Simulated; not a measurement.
# BN: relaxation and properties, part 2 of 2

This session takes BN and sets out to relax cell and atoms and repeat the electronic structure at other levels of theory.

unnamed code; DFT PBE, scalar-relativistic, plane waves, PAW. Steps at another level of theory say so in their titles or inputs.

## (4) Variant: ecutrho_ratio 9

input.yaml reads:

```yaml
crystal:
  lattice:
    - [6.5530696062, -1.2557514366, -0.0025829304]
    - [6.5530696062, 1.2557514366, -0.0025829304]
    - [-0.0415606098, 0.0, 4.3990327003]
  atoms:
    - { symbol: B, position: [6.07317e-05, 6.07317e-05, 0.998809683] }
    - { symbol: B, position: [0.2000237023, 0.2000237023, 0.4279473356] }
    - { symbol: B, position: [0.8657683533, 0.8657683533, 0.3802261976] }
    - { symbol: B, position: [0.5315336212, 0.5315336212, 0.4983805816] }
    - { symbol: "N", position: [0.9807927763, 0.9807927763, 0.343007561] }
    - { symbol: "N", position: [0.5061113525, 0.5061113525, 0.8430994091] }
    - { symbol: "N", position: [0.6468997612, 0.6468997612, 0.4443189123] }
    - { symbol: "N", position: [0.3123077016, 0.3123077016, 0.3927103198] }
basis:
  ecutwfc: 420
  ecutrho_ratio: 9
kpoints:
  mp_grid: { grid: [12, 12, 6] }
hamiltonian:
  xc: pbe
scf:
  occupations: { method: gaussian, width: 0.02 }
output:
  forces: true
  eigenvalues: true
  stress: true
```

Started as:

```sh
dft run input.yaml --threads 2 --pin off --max-ram 5120MiB --backend cpu --events-out ev --progress --plain --runs-dir out
```

Log (excerpt; [...] marks lines left out):

```text
Warning: RAYON_NUM_THREADS=2 ignored (pool sized by the plan → 2); use --threads N
[...]
Pseudopotentials: kind: paw
Pseudopotential: B, paw, valence charge 3, recommended cutoff 420 eV (normal), B.paw
Pseudopotential: N, paw, valence charge 5, recommended cutoff 420 eV (normal), N.paw
Functional definition: PBE
[...]
Crystal: 8 atoms, lattice volume = 72.399 Å³
Basis set: ecut = 420 eV, 1443 PW (Γ), FFT grids on a1−a2, a2, a3, exchange–correlation on 54×144×90 points (8 copies of the dense FFT grid, shifted against one another)
Bands: 24, of which v1, the nominal top of the filled ones, is band 16 counted from 1 (15 counted from 0)
Symmetry: 2 space group operations
Space group: Cm (ITA 8), of the structure as read, at distance tolerance 4.2e-5 Å
k-points: 242 of 864 (time reversal used)
[...]
SCF converged after 7 iterations
Free energy (F): -2168.616913 eV
[...]
E sigma→0 (E₀):  -2168.616913 eV
Fermi energy:    6.434878 eV
[...]
--- Forces (eV/Å), atoms counted from 1 ---
  atom   1  B     -0.00005996     0.00000000     0.00192424
  atom   2  B      0.00133833     0.00000000     0.00171863
  atom   3  B     -0.00021849     0.00000000    -0.00039271
  atom   4  B      0.00128034     0.00000000    -0.00099034
  atom   5  N     -0.00062280     0.00000000    -0.00008734
  atom   6  N      0.00021754     0.00000000    -0.00121981
  atom   7  N     -0.00089385     0.00000000    -0.00105873
  atom   8  N     -0.00103986     0.00000000     0.00009509
[...]
--- Stress (GPa, compression-positive) ---
        0.005836       0.000000      -0.001469
        0.000000       0.009103       0.000000
       -0.001443       0.000000       0.000906
  P = ⅓ Tr σ = 0.0053 GPa (0.053 kbar)
--- Band table (eV; the first three rows and the last of 242) ---
[... band rows left out ...]
[...]
```

Wall time 21 s (2 threads of Intel Xeon Platinum 8259CL at 2.50GHz (Skylake/Cascade Lake), shared host); peak memory 0.68 GiB.

| run | ending | energy change | pressure (GPa) | gap (eV) | force (eV/Å) | cycles | time |
| --- | --- | --- | --- | --- | --- | --- | --- |
| step 3 | converged | 0 | 0.0 | 1.58 | 0.00 | - | 1.8 min |
| variant | converged | 0.0 meV/atom | 0.0 | 1.58 | 0.00 | 7 | 21 s |

Changing the numerical grids hardly moves the energy: 0.0 meV/atom.

## (5) Level of theory: HSE06

input.yaml reads:

```yaml
crystal:
  lattice:
    - [6.5530696062, -1.2557514366, -0.0025829304]
    - [6.5530696062, 1.2557514366, -0.0025829304]
    - [-0.0415606098, 0.0, 4.3990327003]
  atoms:
    - { symbol: B, position: [6.07317e-05, 6.07317e-05, 0.998809683] }
    - { symbol: B, position: [0.2000237023, 0.2000237023, 0.4279473356] }
    - { symbol: B, position: [0.8657683533, 0.8657683533, 0.3802261976] }
    - { symbol: B, position: [0.5315336212, 0.5315336212, 0.4983805816] }
    - { symbol: "N", position: [0.9807927763, 0.9807927763, 0.343007561] }
    - { symbol: "N", position: [0.5061113525, 0.5061113525, 0.8430994091] }
    - { symbol: "N", position: [0.6468997612, 0.6468997612, 0.4443189123] }
    - { symbol: "N", position: [0.3123077016, 0.3123077016, 0.3927103198] }
basis:
  ecutwfc: 420
kpoints:
  mp_grid: { grid: [8, 8, 4] }
  band_path:
    path:
      - [[0.0, 0.0, 0.0], [-0.25918121, 0.25918121, 0.0]]
      - [[-0.74081879, -0.25918121, 0.0], [-0.5, -0.5, 0.0], [0.0, 0.0, 0.0], [-0.5, -0.5, 0.5], [-0.74108798, -0.25891202, 0.5]]
      - [[-0.25891202, 0.25891202, 0.5], [0.0, 0.0, 0.5], [0.0, 0.0, 0.0]]
      - [[-0.5, 0.0, 0.5], [0.0, 0.0, 0.0], [-0.5, 0.0, 0.0]]
    npoints: 4
hamiltonian:
  xc: hse06
scf:
  occupations: { method: gaussian, width: 0.02 }
output:
  forces: true
  stress: true
  eigenvalues: true
  populations: true
  dos: { projected: true, de: 0.02 }
  bader: false
  write_density: true
  write_potential: true
  elf: true
  volumetric_format: npy
```

Started as:

```sh
dft run input.yaml --threads 2 --pin off --max-ram 5120MiB --backend cpu --events-out ev --progress --plain --runs-dir out
```

Log:

```text
Warning: output.stress: scf.convergence.dr2_threshold = 1e-7 eV (the SCF's general default) is looser than the 8e-10 eV advised for a printed stress (1e-10 eV for each atom of the cell: 8). What an SCF threshold leaves in a stress goes as its square root, and in the free energy as the threshold itself, and one threshold admits the most on a small cell: of the crystals measured, under no hybrid functional and no lock of the moments, on runs that ended without the residual-converged pass, on stresses that held no estimate of that error, the worst erred by over 100 MPa in a component at 1e-7 eV an atom and by under 5 at 1e-10. Set scf.convergence.dr2_threshold to 8e-10 eV or tighter. The threshold is an SCF's pass mark: one that does not reach it within its budget of iterations ends unconverged, or closes short of it on a stop that the run arms, and scf.convergence.dr2_threshold's page says what that costs each kind of run
Warning: output.stress: scf.exx.energy_threshold = 1e-6 eV is looser than the 8e-8 eV advised for a stress under a hybrid functional (1e-8 eV for each atom of the cell: 8). Every SCF of the exchange loop can meet its threshold on dr2 while the loop round them stops early: no threshold on dr2 bounds what that leaves in the stress. Set scf.exx.energy_threshold to 8e-8 eV or tighter. The threshold is the loop's pass mark: a loop that does not reach it within its budget of cycles ends unconverged, and scf.exx.energy_threshold's page has the law
Warning: RAYON_NUM_THREADS=2 ignored (pool sized by the plan → 2); use --threads N
basis.fft_grid_basis auto: the FFT boxes are laid along the combinations [[1, -1, 0], [0, 1, 0], [0, 0, 1]] of the cell's own vectors, 2.512, 6.672 and 4.399 Å long. The dense box has 18×45×30 points. Along the cell's own vectors, as sized, it would have 45×45×30, 2.50 times as many. Of the 2 symmetry operations that the crystal satisfies within crystal.symmetry.tolerance (time reversal apart; of a slab, those that keep its plane) the dense box along the cell's own vectors carries 2, and the one as laid loses 1 of those. basis.fft_grid_basis: typed keeps the cell's own vectors: state it where this run's energies or levels are differenced outside the engine with another run's, or held beside a run that keeps those vectors. Those combinations have planes normal to reciprocal vector 3, as the cell's own vectors have. Each planar average written beside output.write_density, output.write_potential has a row for each plane of the box: 30. The volumetric files lie along those combinations, not along the cell's own vectors: a cube or XSF file states them, and fields.json those of NumPy files.
[... 4 set-up lines as earlier in the session ...]
Functional definition: HSE06
  parameter a = 0.25
  parameter omega = 0.11/bohr
  exchange = pbe_x - a*pbe_x_sr(omega) + a*exact_x_sr(omega)
  correlation = pbe_c
Crystal: 8 atoms, lattice volume = 72.399 Å³
Basis set: ecut = 420 eV, 1443 PW (Γ), FFT grids on a1−a2, a2, a3, exchange–correlation on 36×90×60 points (8 copies of the dense FFT grid, shifted against one another)
Bands: 24, of which v1, the nominal top of the filled ones, is band 16 counted from 1 (15 counted from 0)
[... 2 set-up lines as earlier in the session ...]
k-points: 78 of 256 (time reversal used)
[... 3 set-up lines as earlier in the session ...]
PAW frozen core: B, regenerated for the run's functional, and the local potential with it (the file was generated under x = pbe(κ = 0.804, μ = 0.2195149727645171), c = pbe(β = 0.06672455060314922))
PAW frozen core: N, regenerated for the run's functional, and the local potential with it (the file was generated under x = pbe(κ = 0.804, μ = 0.2195149727645171), c = pbe(β = 0.06672455060314922))
[... 4 set-up lines as earlier in the session ...]
Functional: x = pbe(κ = 0.804, μ = 0.2195149727645171), c = pbe(β = 0.06672455060314922), warm-up for x = pbe(κ = 0.804, μ = 0.2195149727645171) + 0.25 (exact − pbe) at short range (hse, ω = 0.20786987370883472 Å⁻¹), c = pbe(β = 0.06672455060314922); HSE06 as pw.x's `hse` composes it (authors' and Libxc's form: `xc: wpbeh`)
SCF iter   1: F=—  HF=-2168.624431 eV  |F-HF|=—  |Δ(HF+E_count)|=         —  Δρ=5.02e-3  dr2=4.37e-2  ethr=1.77e-3  ⟨swp⟩=10.7  Hψ=10068  notcnv=0
preconditioner: auto → none  [insulator: Δε(μ)=1.758 eV  Ē_g=15.788 eV  σ=0.020 eV  W_gap=1.00  n_scr=12 (ndim 8)  ℏωp=24.7 eV  f_vac=0.135  D(μ)=0.00/eV (n_scr^D=0)]
SCF iter   2: F=—  HF=-2168.618897 eV  |F-HF|=—  |Δ(HF+E_count)|=   5.53e-3  Δρ=4.00e-3  dr2=1.76e-2  ethr=1.37e-4  ⟨swp⟩=5.9  Hψ=5986  notcnv=0  defer=14
iter 3 solved again at ethr=2.40e-6 eV; its pass at ethr=5.50e-5 eV (dr2=7.68e-4 eV) is discarded
SCF iter   3: F=—  HF=-2168.614898 eV  |F-HF|=—  |Δ(HF+E_count)|=   4.00e-3  Δρ=1.50e-3  dr2=7.66e-4  ethr=2.40e-6  ⟨swp⟩=2.1  Hψ=8554  notcnv=0  defer=2
SCF iter   4: F=-2168.615374 eV  HF=-2168.615383 eV  |F-HF|=8.77e-6  |Δ(HF+E_count)|=   4.86e-4  Δρ=4.52e-4  dr2=1.13e-4  ethr=2.39e-6  ⟨swp⟩=3.1  Hψ=3897  notcnv=0
SCF 1 stopped early in 4 iterations: F = -2168.615374 eV  dr2 = 1.13e-4
[... 2 set-up lines as earlier in the session ...]
Functional: x = pbe(κ = 0.804, μ = 0.2195149727645171) + 0.25 (exact − pbe) at short range (hse, ω = 0.20786987370883472 Å⁻¹), c = pbe(β = 0.06672455060314922); HSE06 as pw.x's `hse` composes it (authors' and Libxc's form: `xc: wpbeh`)
Exchange kernel: α = 0.2500, screened, ω = 0.2079 Å⁻¹, Wigner–Seitz truncation, v(0) = 1044.5530 eV·Å³, q-mesh 8×8×4, nearest image of the exchange supercell L = 17.60 Å, pair-density grid 18×45×30, without the augmentation charges, whose exchange is taken in its separable form by FFT convolution over the k-point mesh (the finest that the files' search goes to), smooth part of the exact exchange by density-matrix convolution
Frozen-core exchange: fock
SCF iter   1: F=—  HF=-2169.045765 eV  |F-HF|=—  |Δ(HF+E_count)|=         —  Δρ=7.76e-3  dr2=2.96e-2  ethr=3.53e-6  ⟨swp⟩=10.1  Hψ=10337  notcnv=0
preconditioner: auto → none  [insulator: Δε(μ)=2.761 eV  Ē_g=18.032 eV  σ=0.020 eV  W_gap=1.00  n_scr=12 (ndim 8)  ℏωp=24.7 eV  f_vac=0.135  D(μ)=0.00/eV (n_scr^D=0)]
SCF iter   2: F=—  HF=-2169.035313 eV  |F-HF|=—  |Δ(HF+E_count)|=   1.05e-2  Δρ=3.62e-3  dr2=4.91e-3  ethr=3.53e-6  ⟨swp⟩=4.0  Hψ=6051  notcnv=0
SCF iter   3: F=—  HF=-2169.045890 eV  |F-HF|=—  |Δ(HF+E_count)|=   1.06e-2  Δρ=1.84e-3  dr2=2.36e-3  ethr=3.53e-6  ⟨swp⟩=4.5  Hψ=5749  notcnv=0  defer=5
SCF iter   4: F=—  HF=-2169.045140 eV  |F-HF|=—  |Δ(HF+E_count)|=   7.51e-4  Δρ=2.62e-4  dr2=6.94e-5  ethr=3.53e-6  ⟨swp⟩=3.0  Hψ=4751  notcnv=0
SCF iter   5: F=—  HF=-2169.045312 eV  |F-HF|=—  |Δ(HF+E_count)|=   1.72e-4  Δρ=2.38e-4  dr2=3.81e-5  ethr=1.30e-7  ⟨swp⟩=4.0  Hψ=4758  notcnv=0  defer=13
SCF iter   6: F=-2169.045301 eV  HF=-2169.045301 eV  |F-HF|=2.45e-7  |Δ(HF+E_count)|=   1.05e-5  Δρ=3.62e-5  dr2=2.42e-6  ethr=1.10e-7  ⟨swp⟩=3.0  Hψ=3383  notcnv=0
SCF 2 stopped early in 6 iterations: F = -2169.045301 eV  dr2 = 2.42e-6
  Residual-converged pass: ⟨swp⟩=4.0  Hψ=5566  notcnv=0  max |occ|·‖R‖ = 5.6e-6 eV (tolerance 6.7e-6 eV)  dr2=2.31e-6  dr2_onsite=3.54e-8  max |Δocc| = 0.0e0
hybrid outer 1: dexx = +1.264e-2 eV, tail = 2.67e-5 eV
Exchange kernel: α = 0.2500, screened, ω = 0.2079 Å⁻¹, Wigner–Seitz truncation, v(0) = 1044.5530 eV·Å³, q-mesh 8×8×4, nearest image of the exchange supercell L = 17.60 Å, pair-density grid 18×45×30, without the augmentation charges, whose exchange is taken in its separable form by FFT convolution over the k-point mesh (the finest that the files' search goes to), smooth part of the exact exchange by density-matrix convolution
Frozen-core exchange: fock
SCF iter   1: F=—  HF=-2169.045420 eV  |F-HF|=—  |Δ(HF+E_count)|=         —  Δρ=5.21e-5  dr2=1.54e-6  ethr=4.17e-7  ⟨swp⟩=6.6  Hψ=5139  notcnv=0
preconditioner: auto → none  [insulator: Δε(μ)=2.736 eV  Ē_g=18.034 eV  σ=0.020 eV  W_gap=1.00  n_scr=12 (ndim 8)  ℏωp=24.7 eV  f_vac=0.137  D(μ)=0.00/eV (n_scr^D=0)]
SCF iter   2: F=—  HF=-2169.045420 eV  |F-HF|=—  |Δ(HF+E_count)|=   3.46e-7  Δρ=1.48e-5  dr2=1.30e-7  ethr=4.55e-9  ⟨swp⟩=3.0  Hψ=4236  notcnv=0
SCF iter   3: F=—  HF=-2169.045420 eV  |F-HF|=—  |Δ(HF+E_count)|=   2.63e-7  Δρ=1.04e-5  dr2=4.04e-8  ethr=2.22e-10  ⟨swp⟩=4.8  Hψ=5167  notcnv=0  defer=53
SCF iter   4: F=-2169.045420 eV  HF=-2169.045420 eV  |F-HF|=5.04e-10  |Δ(HF+E_count)|=   4.49e-9  Δρ=4.04e-6  dr2=3.65e-9  ethr=1.02e-10  ⟨swp⟩=3.2  Hψ=3891  notcnv=0  defer=16
SCF 3 converged in 4 iterations: F = -2169.045420 eV  dr2 = 3.65e-9
  Residual-converged pass: ⟨swp⟩=3.6  Hψ=4435  notcnv=0  max |occ|·‖R‖ = 8.9e-7 eV (tolerance 8.9e-7 eV)  dr2=3.72e-9  dr2_onsite=5.51e-10  max |Δocc| = 0.0e0
hybrid outer 2: dexx = +3.664e-7 eV, tail = 1.50e-8 eV, Δε = 2.25e-3 eV (about 6.03e-5 eV left of the loop's levels), ΔF = 3.46e-3 eV/Å (tail 3.29e-4)
NSCF: frozen V_eff on 40 k-points
```

It took 26 min on 2 threads of Intel Xeon Platinum 8259CL at 2.50GHz (Skylake/Cascade Lake), shared host.

It was stopped at the time limit.

## (6) What came out

This closing draws on all 2 parts. Changes of volume or cell count from the first structure of part 1.

| quantity | value |
| --- | --- |
| relaxed cell (conventional) | a = 13.106 Å, b = 2.512 Å, c = 4.399 Å, α = 90.00°, β = 90.56°, γ = 90.00° |
| space group (0.01 Å) | Cm (No. 8) |
| volume | 9.05 Å³/atom |
| formation energy (elements from runs with the same settings, not shown) | -1.11 eV/atom |
| step 4, run with ecutrho_ratio 9 (against step 3) | 0.0 meV/atom |

What this shows: The volume hardly moved (-0.0 %).
